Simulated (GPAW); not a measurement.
Set up this calculation in GPAW 26.7.0, as an ASE script.

| Item | Value |
| --- | --- |
| Task | relaxation of cell and atoms |
| Functional | PBEsol |
| Potentials or basis | PAW data sets generated in the run's folder for this functional |
| Cutoff | 600 eV |
| Basis | pw |
| k mesh | 5 × 5 × 5 |
| Occupations | fermi-dirac, width 0.05 eV |
| Spin | collinear spin, ferromagnetic start |
| Starting moments | [0.0, 0.0, 0.0, 1.0] μB |
| Target pressure | 10 GPa |
| Maxiter | 150 |
| Optimizer | BFGS |
| Fmax | 0.02 eV/Å |
| Max steps | 60 |
| Target pressure | 10 GPa |
| Convergence | density=1e-05 forces=0.0001 |

NiAu3:

```
CELL_PARAMETERS angstrom
4.02817 0.00000 0.00000
0.00000 4.02817 0.00000
0.00000 0.00000 4.02817
ATOMIC_POSITIONS crystal
Au 0.50000 0.50000 0.00000
Au 0.00000 0.50000 0.50000
Au 0.50000 0.00000 0.50000
Ni 0.00000 0.00000 0.00000
```

The cell comes from a database or a generator and needn't be the stable form of this composition.

One way to write it, as run:

run.py

```python
from ase import Atoms
from ase.filters import FrechetCellFilter
from ase.io import write
from ase.optimize import BFGS
from ase.units import GPa
from gpaw import GPAW, PW, setup_paths

setup_paths.insert(0, '.')

atoms = Atoms(['Au', 'Au', 'Au', 'Ni'],
              cell=[[4.028168, 0.0, 0.0],
                    [0.0, 4.028168, 0.0],
                    [0.0, 0.0, 4.028168]],
              scaled_positions=[[0.5, 0.5, 0.0],
                                [0.0, 0.5, 0.5],
                                [0.5, 0.0, 0.5],
                                [0.0, 0.0, 0.0]],
              pbc=True)
atoms.set_initial_magnetic_moments([0.0, 0.0, 0.0, 1.0])

calc = GPAW(mode=PW(600),
            xc='PBEsol',
            kpts={'size': (5, 5, 5), 'gamma': True},
            occupations={'name': 'fermi-dirac', 'width': 0.05},
            nbands=45,
            convergence={'density': 1e-05, 'forces': 0.0001},
            maxiter=150,
            txt='gpaw.txt')
atoms.calc = calc
opt = BFGS(FrechetCellFilter(atoms, scalar_pressure=10 * GPa), trajectory='relax.traj', logfile='-')
done = opt.run(fmax=0.02, steps=60)
calc.write('gs.gpw')
write('result.traj', atoms)
print('Converged:', done)
print('Cell:', atoms.cell.cellpar().round(4))
print('Volume:', round(atoms.get_volume(), 4))
print(atoms.get_scaled_positions().round(5))
```

Potentials or basis: PAW data sets generated in the run's folder for this functional, pw.

Run with:

```bash
$ gpaw-setup -f PBEsol Au Ni
$ OMP_NUM_THREADS=1 python run.py
```

It gave:

The relaxed volume is 14.92 Å³/atom and the relaxed cell is a = 3.907 Å, b = 3.907 Å, c = 3.907 Å, α = 90.00°, β = 90.00°, γ = 90.00°. The space group after relaxing (to 0.05 Å) is Pm-3m (No. 221). The energy change on relaxing (the enthalpy is what falls) is +5.0 meV/atom, the ionic steps are 5 and the pressure after relaxing is 10.0 GPa. The band gap on the k mesh is none (metal or under the smearing width). The net moment is 0.00 μB per cell.

Caveat: with this Au data set, volumes or pressures lay over 1.5 % or 2 GPa off other programs in two to four cells of ten; each step starts from the last one's moments, so a moment once lost doesn't come back; the stock nickel data set gives pressures a few GPa off other programs; the real-space grid changes only in steps as the cell moves.

It took 3.4 min on 1 thread of Arm Neoverse V2, on a shared host, peak memory 0.28 GiB.
